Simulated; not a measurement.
# Ge: Zr on a Ge site, part 2 of 3

What does Zr on a Ge site do to the electrons of Ge (P6_3/mmc host)? The defect is relaxed in a supercell and its densities are compared with the perfect crystal's.

DFT PBE, scalar-relativistic, plane waves, PAW. The steps go on from the part before.

### Step 4. The neutral defect

input.yaml

```yaml
crystal:
  lattice:
    - [-5.996379, 3.462011, 6.599378]
    - [5.996379, -3.462011, 6.599378]
    - [5.996379, 10.386033, -6.599378]
  atoms:
    - { symbol: Zr, position: [0.6972820525, 0.3644770739, -0.0002278119], spin: 0.2 }
    - { symbol: Ge, position: [0.2007167176, 0.8663460116, -0.000111562] }
    - { symbol: Ge, position: [0.0332110842, 0.1972993343, 0.1680799222] }
    - { symbol: Ge, position: [0.5310744186, 0.7014493901, 0.1699973636] }
    - { symbol: Ge, position: [0.3663197307, 0.0318924425, 0.3344827037] }
    - { symbol: Ge, position: [0.8661070033, 0.5337754661, 0.3368072967] }
    - { symbol: Ge, position: [0.6977850758, 0.8651349949, 0.500589939] }
    - { symbol: Ge, position: [0.1971046198, 0.3644392063, 0.4992223889] }
    - { symbol: Ge, position: [0.0316330937, 0.6971599416, 0.6650951469] }
    - { symbol: Ge, position: [0.5292814752, 0.1969315123, 0.6630426345] }
    - { symbol: Ge, position: [0.3611333965, 0.5312943864, 0.8298483225] }
    - { symbol: Ge, position: [0.864980529, 0.0291693609, 0.8317043519] }
    - { symbol: Ge, position: [0.1197937353, 0.4503289232, -0.0001181459] }
    - { symbol: Ge, position: [0.6139822509, 0.9404531135, -0.0001214284] }
    - { symbol: Ge, position: [0.4448359459, 0.2812032896, 0.1695690948] }
    - { symbol: Ge, position: [0.9520954888, 0.7858904497, 0.1679828585] }
    - { symbol: Ge, position: [0.7814146754, 0.1147123781, 0.3334665995] }
    - { symbol: Ge, position: [0.2801096425, 0.6143851005, 0.3335124552] }
    - { symbol: Ge, position: [0.1139545921, 0.9481070579, 0.4994036655] }
    - { symbol: Ge, position: [0.614228198, 0.4483379712, 0.5001791884] }
    - { symbol: Ge, position: [0.4478002816, 0.7811222203, 0.6662657787] }
    - { symbol: Ge, position: [0.9465018378, 0.2807777736, 0.6662346617] }
    - { symbol: Ge, position: [0.7841224233, 0.6180160099, 0.8316074737] }
    - { symbol: Ge, position: [0.2747804703, 0.11118175, 0.8299417035] }
    - { symbol: Ge, position: [0.3880880238, 0.0542760977, -0.0001909106] }
    - { symbol: Ge, position: [0.8942016678, 0.5606093524, -0.0003262485], spin: 0.2 }
    - { symbol: Ge, position: [0.7198252729, 0.8836558775, 0.1685176805] }
    - { symbol: Ge, position: [0.2156906492, 0.3854739339, 0.1661258827] }
    - { symbol: Ge, position: [0.0511568016, 0.7188887791, 0.3330061347] }
    - { symbol: Ge, position: [0.5521928405, 0.2174133903, 0.3348222141] }
    - { symbol: Ge, position: [0.3844348851, 0.5511956103, 0.499778532] }
    - { symbol: Ge, position: [0.8845520798, 0.0513046853, 0.4999784088] }
    - { symbol: Ge, position: [0.7180432569, 0.385817481, 0.6666933057] }
    - { symbol: Ge, position: [0.2170780604, 0.8822775648, 0.6646437335] }
    - { symbol: Ge, position: [0.0493452515, 0.2192746997, 0.8336122836] }
    - { symbol: Ge, position: [0.5512466121, 0.7150403629, 0.8312336776] }
    - { symbol: Ge, position: [0.8058596313, 0.1190115189, -0.0001034811], spin: 0.2 }
    - { symbol: Ge, position: [0.3060475281, 0.6370659386, -0.0001128817] }
    - { symbol: Ge, position: [0.1405347607, 0.9708060408, 0.1681369063] }
    - { symbol: Ge, position: [0.6301835628, 0.4735574681, 0.1770916086], spin: 0.2 }
    - { symbol: Ge, position: [0.4668453693, 0.8034308779, 0.3355495319] }
    - { symbol: Ge, position: [0.9672784751, 0.3021752696, 0.3332862553] }
    - { symbol: Ge, position: [0.8013511004, 0.6366104089, 0.5020843365] }
    - { symbol: Ge, position: [0.2993457052, 0.1344904587, 0.4976457894] }
    - { symbol: Ge, position: [0.1312943261, 0.4677983664, 0.6642984739] }
    - { symbol: Ge, position: [0.6338751649, 0.9687955089, 0.6665120783] }
    - { symbol: Ge, position: [0.4526212775, 0.2959865039, 0.8225921427], spin: 0.2 }
    - { symbol: Ge, position: [0.9724735596, 0.8027269329, 0.8315278991] }
magnetization:
  spin_polarized: true
basis:
  ecutwfc: 420
  fft_grid_basis: typed
kpoints:
  mp_grid: { grid: [2, 2, 2] }
hamiltonian:
  xc: pbe
  pseudopotentials: { kind: paw }
scf:
  occupations: { method: gaussian, width: 0.05 }
output:
  forces: true
  stress: false
  eigenvalues: true
  bader: true
  write_density: true
  volumetric_format: npy
  populations: true
```

Command:

```sh
$ dft run input.yaml --threads 8 --pin off --max-ram 16384MiB --backend cpu --events-out ev --progress --plain --runs-dir out
```

Output:

```text
Warning: RAYON_NUM_THREADS=8 ignored (pool sized by the plan → 8); use --threads N
[... 9 set-up lines as earlier in the session ...]
Crystal: 48 atoms, lattice volume = 1096.000 Å³
Basis set: ecut = 420 eV, 21365 PW (Γ), exchange–correlation on 128×128×192 points (8 copies of the dense FFT grid, shifted against one another)
Bands: 403, of which v1, the nominal top of the filled ones, is band 335 counted from 1 (334 counted from 0)
[... 2 set-up lines as earlier in the session ...]
Magnetic group: BNS 1.1 (UNI 1), of the structure as read, at distance tolerance 1.0e-4 Å
k-points: 8
[... 6 set-up lines as earlier in the session ...]
Starting moments: Σ|m| = 1 μB on 5 of 48 sites
[... 2 set-up lines as earlier in the session ...]
SCF iter   1: F=—  HF=-206040.661322 eV  |F-HF|=—  |Δ(HF+E_count)|=         —  Δρ=1.95e-2 (↑1.95e-2 ↓1.85e-2)  dr2=3.87e1  dr2_m=4.46e-2  M=0.739 μB ∫|m|=0.849 μB  β_m=0.30  ethr=3.10e-3  ⟨swp⟩=5.7  Hψ=25458  notcnv=0  defer=173
Mixer restart at iter 1: flushing history
preconditioner: auto → Kerker (q_TF=auto, 2.513 Å⁻¹)  [metal: Δε(μ)=0.018 eV  Ē_g=21.985 eV  σ=0.050 eV  W_gap=0.20  n_scr=300 (ndim 8)  ℏωp=28.9 eV  f_vac=0.005  D(μ)=9.07/eV (n_scr^D=32)]
spin=Collinear: Kerker preconditioning applied to the charge; magnetization (m = ρ↑ − ρ↓) channel mixes plain (no charge-response kernel on spin).
SCF iter   2: F=—  HF=-206043.643697 eV  |F-HF|=—  |Δ(HF+E_count)|=    2.98e0  Δρ=1.54e-2 (↑1.54e-2 ↓1.49e-2)  dr2=2.74e1  dr2_m=2.10e-2  M=0.716 μB ∫|m|=0.834 μB  β_m=0.64  ethr=3.10e-3  ⟨swp⟩=2.0  Hψ=7538  notcnv=0  defer=404
SCF iter   3: F=—  HF=-206044.283067 eV  |F-HF|=—  |Δ(HF+E_count)|=   6.39e-1  Δρ=5.62e-3 (↑5.62e-3 ↓3.81e-3)  dr2=2.64e0  dr2_m=5.29e-2  M=0.010 μB ∫|m|=0.262 μB  β_m=0.69  ethr=3.10e-3  ⟨swp⟩=2.1  Hψ=11932  notcnv=0  defer=960
SCF iter   4: F=—  HF=-206044.945824 eV  |F-HF|=—  |Δ(HF+E_count)|=   6.63e-1  Δρ=3.36e-3 (↑3.36e-3 ↓2.56e-3)  dr2=1.26e0  dr2_m=5.47e-3  M=0.006 μB ∫|m|=0.113 μB  β_m=0.76  ethr=3.94e-4  ⟨swp⟩=2.1  Hψ=12891  notcnv=0  defer=985
SCF iter   5: F=—  HF=-206044.814383 eV  |F-HF|=—  |Δ(HF+E_count)|=   1.31e-1  Δρ=1.49e-3 (↑1.49e-3 ↓1.31e-3)  dr2=2.48e-1  dr2_m=1.83e-3  M=-0.001 μB ∫|m|=0.029 μB  β_m=0.88  ethr=1.88e-4  ⟨swp⟩=3.0  Hψ=12009  notcnv=0  defer=985
SCF iter   6: F=—  HF=-206044.967653 eV  |F-HF|=—  |Δ(HF+E_count)|=   1.53e-1  Δρ=8.52e-4 (↑8.52e-4 ↓6.81e-4)  dr2=1.16e-1  dr2_m=1.74e-4  M=-0.001 μB ∫|m|=0.017 μB  β_m=0.94  ethr=3.70e-5  ⟨swp⟩=2.0  Hψ=11971  notcnv=0  defer=985
preconditioner: auto → Resta (q_TF=auto, 2.513 Å⁻¹)  ε∞=2.7  [insulator: Δε(μ)=0.118 eV  Ē_g=22.248 eV  σ=0.050 eV  W_gap=0.90  n_scr=300 (ndim 8)  ℏωp=29.0 eV  f_vac=0.058  D(μ)=1.56/eV (n_scr^D=0)  ε∞_Penn≈2.7]
spin=Collinear: Resta preconditioning applied to the charge; magnetization (m = ρ↑ − ρ↓) channel mixes plain (no charge-response kernel on spin).
SCF iter   7: F=—  HF=-206044.993630 eV  |F-HF|=—  |Δ(HF+E_count)|=   2.60e-2  Δρ=5.74e-4 (↑4.88e-4 ↓5.74e-4)  dr2=1.17e-1  dr2_m=1.36e-4  M=-0.001 μB ∫|m|=0.011 μB  β_m=0.74  ethr=1.74e-5  ⟨swp⟩=2.0  Hψ=12032  notcnv=0  defer=985
SCF iter   8: F=—  HF=-206044.983638 eV  |F-HF|=—  |Δ(HF+E_count)|=   9.99e-3  Δρ=3.09e-4 (↑2.36e-4 ↓3.09e-4)  dr2=1.64e-2  dr2_m=3.21e-5  M=-0.000 μB ∫|m|=0.006 μB  β_m=0.74  ethr=1.74e-5  ⟨swp⟩=1.3  Hψ=7328  notcnv=0  defer=983
SCF iter   9: F=—  HF=-206044.983208 eV  |F-HF|=—  |Δ(HF+E_count)|=   4.30e-4  Δρ=1.20e-4 (↑1.20e-4 ↓1.15e-4)  dr2=2.51e-3  dr2_m=3.28e-7  M=-0.000 μB ∫|m|=0.001 μB  β_m=0.74  ethr=2.45e-6  ⟨swp⟩=2.0  Hψ=11792  notcnv=0  defer=983
SCF iter  10: F=—  HF=-206044.983326 eV  |F-HF|=—  |Δ(HF+E_count)|=   1.18e-4  Δρ=3.98e-5 (↑3.98e-5 ↓3.40e-5)  dr2=1.63e-4  dr2_m=5.10e-7  M=-0.000 μB ∫|m|=0.001 μB  β_m=0.79  ethr=3.75e-7  ⟨swp⟩=2.0  Hψ=11808  notcnv=0  defer=983
SCF iter  11: F=—  HF=-206044.983442 eV  |F-HF|=—  |Δ(HF+E_count)|=   1.15e-4  Δρ=1.31e-5 (↑1.31e-5 ↓1.31e-5)  dr2=1.45e-5  dr2_m=3.49e-8  M=-0.000 μB ∫|m|=0.001 μB  β_m=0.83  ethr=2.44e-8  ⟨swp⟩=2.0  Hψ=11808  notcnv=0  defer=985
SCF iter  12: F=—  HF=-206044.983451 eV  |F-HF|=—  |Δ(HF+E_count)|=   9.77e-6  Δρ=5.96e-6 (↑5.91e-6 ↓5.96e-6)  dr2=2.19e-6  dr2_m=1.84e-9  M=-0.000 μB ∫|m|=0.000 μB  β_m=0.73  ethr=2.16e-9  ⟨swp⟩=2.0  Hψ=11746  notcnv=0  defer=986
SCF iter  13: F=—  HF=-206044.983451 eV  |F-HF|=—  |Δ(HF+E_count)|=   5.15e-8  Δρ=2.03e-6 (↑2.03e-6 ↓1.91e-6)  dr2=1.88e-7  dr2_m=2.66e-9  M=-0.000 μB ∫|m|=0.000 μB  β_m=0.73  ethr=3.27e-10  ⟨swp⟩=2.0  Hψ=11794  notcnv=0  defer=986
SCF iter  14: F=—  HF=-206044.983452 eV  |F-HF|=—  |Δ(HF+E_count)|=   2.59e-7  Δρ=9.19e-7 (↑9.19e-7 ↓8.55e-7)  dr2=6.25e-8  dr2_m=2.40e-10  M=-0.000 μB ∫|m|=0.000 μB  β_m=0.69  ethr=2.81e-11  ⟨swp⟩=2.0  Hψ=11769  notcnv=0  defer=986
SCF iter  15: F=-206044.983452 eV  HF=-206044.983452 eV  |F-HF|=1.80e-9  |Δ(HF+E_count)|=   4.96e-8  Δρ=3.78e-7 (↑3.69e-7 ↓3.78e-7)  dr2=1.57e-8  dr2_m=8.55e-12  M=0.000 μB ∫|m|=0.000 μB  ethr=9.33e-12  ⟨swp⟩=8.6  Hψ=32583  notcnv=0
SCF 1 converged in 15 iterations: F = -206044.983452 eV  dr2 = 1.57e-8
WARN: the starting moments were not kept: the SCF closed with an absolute magnetisation of 7.1e-6 μB, where they sum to 1 μB in size (5 sites). That is at most 0.1 of that sum. Measured as dr2_m measures the in/out step, that magnetisation stands 7.1e-13 eV from none, at or under the dr2_threshold of 1.0e-7 eV: it is no larger than a step whose dr2_m would equal this threshold. The system may hold no moment; this SCF shows only that its start led to no more than that. To try another start: raise the starting moments (crystal.atoms[].spin, magnetization.per_species, magnetization.initial_magnetization, or on a non-collinear deck that types none of these the spinor_matrix: blocks that start its atoms; where the total moment is fixed, keep their sum and leave initial_magnetization as it is; typed ones take the place of any that the run laid by itself, positive ones on a crystal's lanthanoids without a Hubbard term where scf.initial_density.shell_occupations: [] is typed) or, if the notice of its spin-set hold's release reads "site moments contracting" or "site moments show no strong build", lengthen the hold (scf.mixing.spin_hold: { on: { confirm: 4 } }). Each may lead to a state that holds a moment. A second SCF, from the converged charge density, with the starting moments and any scf.initial_density.shell_occupations laid on it anew, would have followed, and was not run: the deck does not ask for one (magnetization.retry_lost_moments is false, the default). To let it run, set magnetization.retry_lost_moments: true and run the deck again, where that key's refused combinations let it; where memory then withholds it, that run's warning says so.
SCF converged after 15 iterations
Magnetization: 0.0000 μB (335.0000 up, 335.0000 down)
Absolute magnetization: 0.0000 μB (∫|ρ↑−ρ↓|, with the PAW one-centre terms)
Spin contamination: 0.0000 ħ² per cell (⟨S²⟩ above its minimum at these occupations)
Per-site moments (μB) at R_I (Å): [(4.1770951030769893e-7, 1.0702533752425223), (-4.846489535345985e-8, 1.013516665521258), (4.481025376254322e-10, 1.0067335923607408), (2.703495854295297e-9, 1.0051592034201655), (1.2429906337948283e-8, 1.0030550527112745), (6.317922277700929e-8, 1.0070028730450713), (-2.8213744849977728e-8, 1.0090649173316448), (-2.718296487025828e-8, 1.0090358479352433), (1.1228088813782296e-8, 1.0030009640966482), (6.38030184156565e-8, 1.007105861907494), (1.0253940570844001e-10, 1.0053325522332859), (1.595914817935946e-9, 1.006663196756316), (-1.3217427014023523e-8, 1.009182613973778), (3.386432607110472e-8, 1.0088366319814435), (-4.721480352806638e-9, 1.0081757139488163), (1.8298642410564704e-8, 1.0097573422536683), (-1.2815325169049038e-8, 1.009938844409304), (2.6713783044209944e-9, 1.0104067578179674), (-9.5573309580886e-9, 1.0101890200706791), (-9.288778765690191e-9, 1.010177943320203), (-1.2886112673441482e-8, 1.009891253935849), (4.0684235698874185e-9, 1.010459290228026), (1.6491749458611804e-8, 1.0093468499060074), (-5.013150246124854e-9, 1.008069048481128), (-3.678086156877612e-8, 1.0170631376216317), (-8.469462989286236e-8, 1.009182613973778), (-3.4065918623116653e-8, 1.0088433694077472), (-3.164601206145065e-8, 1.0081757139488163), (-3.956556824556488e-8, 1.0101890200706791), (-2.3645577258059555e-8, 1.0084649233197636), (1.1401837487539277e-9, 1.010620454443793), (2.0441829566671837e-9, 1.0106909225602894), (-3.854384263597085e-8, 1.010177943320203), (-2.3888380448252133e-8, 1.0083839092317881), (-3.180097895308201e-8, 1.0081251826813664), (-3.217095271207818e-8, 1.0088366319814435), (-3.215415309129842e-8, 1.006663196756316), (-3.2722647180480895e-8, 1.0120156892827494), (-5.234445889793287e-9, 1.0030550527112745), (-3.592897359630186e-8, 1.0051592034201655), (-1.6616830824009375e-8, 1.0031330951629431), (-1.9581489466585335e-8, 1.0103656800358416), (2.2913839291927904e-9, 1.003193719006928), (3.2105166133907777e-9, 1.0033126224307947), (-1.786031324118982e-8, 1.003127823113341), (-2.0629640774645996e-8, 1.0103368330353795), (-3.601357671089476e-8, 1.0053325522332859), (-4.625188685432425e-9, 1.0030009640966482)]
Free energy (F): -206044.983452 eV
Harris-Foulkes:  -206044.983452 eV  (|F-HF|=1.80e-9)
Internal energy: -206044.981240 eV  (E = F + TS)
E sigma→0 (E₀):  -206044.982346 eV
Entropy (-TS):   -0.002212 eV (-0.046 meV/atom)
Fermi energy:    8.577913 eV
--- Per-component energies (eV) ---
  E_band       = -7155.272478
  E_kinetic    = 5579.583660
  E_local      = -117566.950735  (includes V_loc(G=0)·N_el)
  E_nonlocal   = 19755.690908
  E_hartree    = 51550.083727
  E_xc         = -3716.352405
  E_vxc        = -3231.565250  (∫ρ·V_xc dr)
  E_paw        = -97890.078943  (= ΣΔE_a)
  E_vpaw       = -14792.219452  (= ΣTr[D̂ρ^β])
  E_aug_tail   = 0.016594  (compensation charges beyond the density's cutoff)
  E_ewald      = -63756.974045
  E_smearing   = -0.002212  (= −TS)
  E_closure    = -0.000000  (closes the sum)
  Σ components = -206044.983452   (vs F -206044.983452, Δ=0.00e0)
--- Forces (eV/Å), atoms counted from 1 ---
  atom   1  Zr    -0.00159069     0.00064330     0.02721536
  atom   2  Ge     0.00430023    -0.00350478    -0.00204724
  atom   3  Ge     0.00031930    -0.00370677     0.00345983
  atom   4  Ge    -0.00567444     0.00070564     0.00165516
  atom   5  Ge     0.00264826    -0.00134522     0.00332774
  atom   6  Ge     0.00267954    -0.00333122     0.00007702
  atom   7  Ge     0.00104827    -0.00195803     0.00284166
  atom   8  Ge     0.00205590    -0.00077140     0.00319133
  atom   9  Ge     0.00338149     0.00135810     0.00401160
  atom  10  Ge     0.00455095    -0.00296896    -0.00120346
  atom  11  Ge    -0.00398619     0.00275647     0.00014929
  atom  12  Ge     0.00273786     0.00194975     0.00443092
  atom  13  Ge     0.00882863    -0.00555773     0.01150370
  atom  14  Ge     0.00372887    -0.00283817    -0.00030846
  atom  15  Ge    -0.00248505     0.00369771    -0.00216213
  atom  16  Ge    -0.00298302    -0.00688204     0.00480959
  atom  17  Ge     0.00320118     0.00035731    -0.00025935
  atom  18  Ge    -0.00446750     0.00693357    -0.00227971
  atom  19  Ge    -0.00045504     0.00546681    -0.00327947
  atom  20  Ge    -0.00492220    -0.00199112    -0.00255691
  atom  21  Ge     0.00109960    -0.00170240    -0.00054005
  atom  22  Ge    -0.00715849    -0.00161726    -0.00199546
  atom  23  Ge     0.00430116     0.00129559     0.00287675
  atom  24  Ge    -0.00381281     0.00296425    -0.00691574
  atom  25  Ge    -0.00137847     0.00017150     0.00081090
  atom  26  Ge    -0.00726068     0.00917061    -0.01193353
  atom  27  Ge    -0.00112559     0.00444185     0.00279318
  atom  28  Ge     0.00453077    -0.00209546     0.00335044
  atom  29  Ge     0.00088934     0.00017685     0.00462395
  atom  30  Ge    -0.00144345     0.00412149     0.00099040
  atom  31  Ge     0.00191357    -0.00165562     0.00147685
  atom  32  Ge     0.00104066    -0.00194316     0.00226070
  atom  33  Ge    -0.00046445    -0.00023289     0.00370445
  atom  34  Ge    -0.00287847     0.00008968     0.00153953
  atom  35  Ge     0.00270362    -0.00158123     0.00288751
  atom  36  Ge    -0.00575193    -0.00121172     0.00275921
  atom  37  Ge     0.00242447     0.00039690    -0.02182876
  atom  38  Ge    -0.00148236     0.00105277     0.00114715
  atom  39  Ge     0.00121769     0.00138132    -0.00208077
  atom  40  Ge     0.00544116    -0.00104685    -0.01518393
  atom  41  Ge    -0.00229594     0.00085723    -0.00479786
  atom  42  Ge    -0.00282045     0.00808978     0.00223953
  atom  43  Ge     0.00292463    -0.00193150    -0.00332117
  atom  44  Ge     0.00279901    -0.00205493    -0.00542918
  atom  45  Ge    -0.00263968     0.00171844    -0.00553135
  atom  46  Ge    -0.00869859    -0.00314008     0.00246399
  atom  47  Ge     0.00489368    -0.00449936    -0.00431816
  atom  48  Ge     0.00010248    -0.00023546    -0.00460060
  max |Σ_I F_I| component: 2.45e-5 eV/Å
--- Band table (eV; the first three rows and the last of 16) ---
[... 4 lines left out ...]
--- Löwdin populations: 48 sites ---
  site symbol       q [e]    m [muB]
     0     Zr     11.2773     0.0000
     1     Ge     13.9827    -0.0000
     2     Ge     13.9728    -0.0000
     3     Ge     13.9717    -0.0000
     4     Ge     13.9874     0.0000
     5     Ge     13.9724     0.0000
     6     Ge     13.9794    -0.0000
     7     Ge     13.9795    -0.0000
     8     Ge     13.9874     0.0000
     9     Ge     13.9726     0.0000
    10     Ge     13.9717    -0.0000
    11     Ge     13.9729    -0.0000
    12     Ge     13.9701    -0.0000
    13     Ge     13.9683     0.0000
    14     Ge     13.9676    -0.0000
    15     Ge     13.9709     0.0000
    16     Ge     13.9799    -0.0000
    17     Ge     13.9787     0.0000
    18     Ge     13.9789    -0.0000
    19     Ge     13.9789    -0.0000
    20     Ge     13.9799    -0.0000
    21     Ge     13.9787     0.0000
    22     Ge     13.9709     0.0000
    23     Ge     13.9675    -0.0000
    24     Ge     13.9892    -0.0000
    25     Ge     14.1961    -0.0000
    26     Ge     13.9748    -0.0000
    27     Ge     13.9751    -0.0000
    28     Ge     13.9750    -0.0000
    29     Ge     13.9788    -0.0000
    30     Ge     13.9769     0.0000
    31     Ge     13.9769     0.0000
    32     Ge     13.9750    -0.0000
    33     Ge     13.9788    -0.0000
    34     Ge     13.9751    -0.0000
    35     Ge     13.9748    -0.0000
    36     Ge     14.1979     0.0000
    37     Ge     13.9774    -0.0000
    38     Ge     13.9719     0.0000
    39     Ge     14.1992    -0.0000
    40     Ge     13.9747    -0.0000
    41     Ge     13.9765    -0.0000
    42     Ge     13.9731     0.0000
    43     Ge     13.9731     0.0000
    44     Ge     13.9747    -0.0000
    45     Ge     13.9765    -0.0000
    46     Ge     14.1992     0.0000
    47     Ge     13.9721     0.0000
  spilling = 0.001446 (of n_electrons = 670.000000)
--- Bader charges: 48 sites ---
  site symbol  charge [e]  shift [e]    m [muB]
     0     Zr      1.4089     0.0006     0.0000
     1     Ge     -0.0024     0.0000     0.0000
     2     Ge      0.0019     0.0001     0.0000
     3     Ge      0.0027     0.0001     0.0000
     4     Ge     -0.0092     0.0000     0.0000
     5     Ge      0.0029     0.0001     0.0000
     6     Ge      0.0012     0.0000     0.0000
     7     Ge      0.0011     0.0000     0.0000
     8     Ge     -0.0091     0.0000     0.0000
     9     Ge      0.0027     0.0001     0.0000
    10     Ge      0.0027     0.0001     0.0000
    11     Ge      0.0018     0.0001     0.0000
    12     Ge      0.0057     0.0001     0.0000
    13     Ge      0.0038     0.0001     0.0000
    14     Ge      0.0047     0.0001     0.0000
    15     Ge      0.0047     0.0001     0.0000
    16     Ge     -0.0002     0.0000     0.0000
    17     Ge      0.0006     0.0000     0.0000
    18     Ge      0.0008     0.0000     0.0000
    19     Ge      0.0008     0.0000     0.0000
    20     Ge     -0.0001     0.0000     0.0000
    21     Ge      0.0006     0.0000     0.0000
    22     Ge      0.0047     0.0001     0.0000
    23     Ge      0.0048     0.0001     0.0000
    24     Ge     -0.0037     0.0000     0.0000
    25     Ge     -0.3811     0.0001     0.0000
    26     Ge      0.0067     0.0000     0.0000
    27     Ge      0.0063     0.0000     0.0000
    28     Ge      0.0045     0.0000     0.0000
    29     Ge      0.0015     0.0000     0.0000
    30     Ge      0.0038     0.0000     0.0000
    31     Ge      0.0039     0.0000     0.0000
    32     Ge      0.0046     0.0000     0.0000
    33     Ge      0.0015     0.0000     0.0000
    34     Ge      0.0062     0.0000     0.0000
    35     Ge      0.0067     0.0000     0.0000
    36     Ge     -0.3803     0.0001     0.0000
    37     Ge      0.0038     0.0000     0.0000
    38     Ge      0.0068     0.0000     0.0000
    39     Ge     -0.3823     0.0001     0.0000
    40     Ge      0.0042     0.0000     0.0000
    41     Ge      0.0051     0.0000     0.0000
    42     Ge      0.0061     0.0000     0.0000
    43     Ge      0.0061     0.0000     0.0000
    44     Ge      0.0042     0.0000     0.0000
    45     Ge      0.0051     0.0000     0.0000
    46     Ge     -0.3825     0.0001     0.0000
    47     Ge      0.0067     0.0000     0.0000
  estimated error of the sums over rays = 4.9e-4 e
```

Run time: 5.2 min. Hardware: 8 threads of Intel Xeon Platinum 8175M at 2.50GHz (Skylake/Cascade Lake), shared host; peak memory 12 GiB.

Density of the defect cell less that of the perfect one in a lattice plane of the grid's cell (edges 9.57 and 9.57 Å, at 1.000 of the third edge), which holds Zr and Ge.

Ten even steps from '0' (-31.02 e/Å³) to '9' (12.65 e/Å³):
```
777777777777776667777777
777777777777777877777777
777767777777777777777777
777777777777777777777777
777777777777777777777777
777777777777777777777777
777777668777777777777777
777777667777777777777787
777777777777777777776487
777777777777777777777667
776777777777777777777777
776677777777777764777777
777777777777777740777777
777777777777777777777777
777777777777777777777777
777777777777777777766777
777777777777777777635777
777777777777777777799777
777777776677777777777777
777777777677776677777777
```
Columns run along the first of these edges and rows up along the second, over one cell in 24 and 20 even steps from the bottom left corner. Atoms in the plane (fractional): Zr at (0.70, 0.36), Ge at (0.20, 0.87), Ge at (0.12, 0.45), Ge at (0.61, 0.94), Ge at (0.39, 0.05), Ge at (0.89, 0.56), Ge at (0.81, 0.12), Ge at (0.31, 0.64).

(Continued in part 3 of 3.)
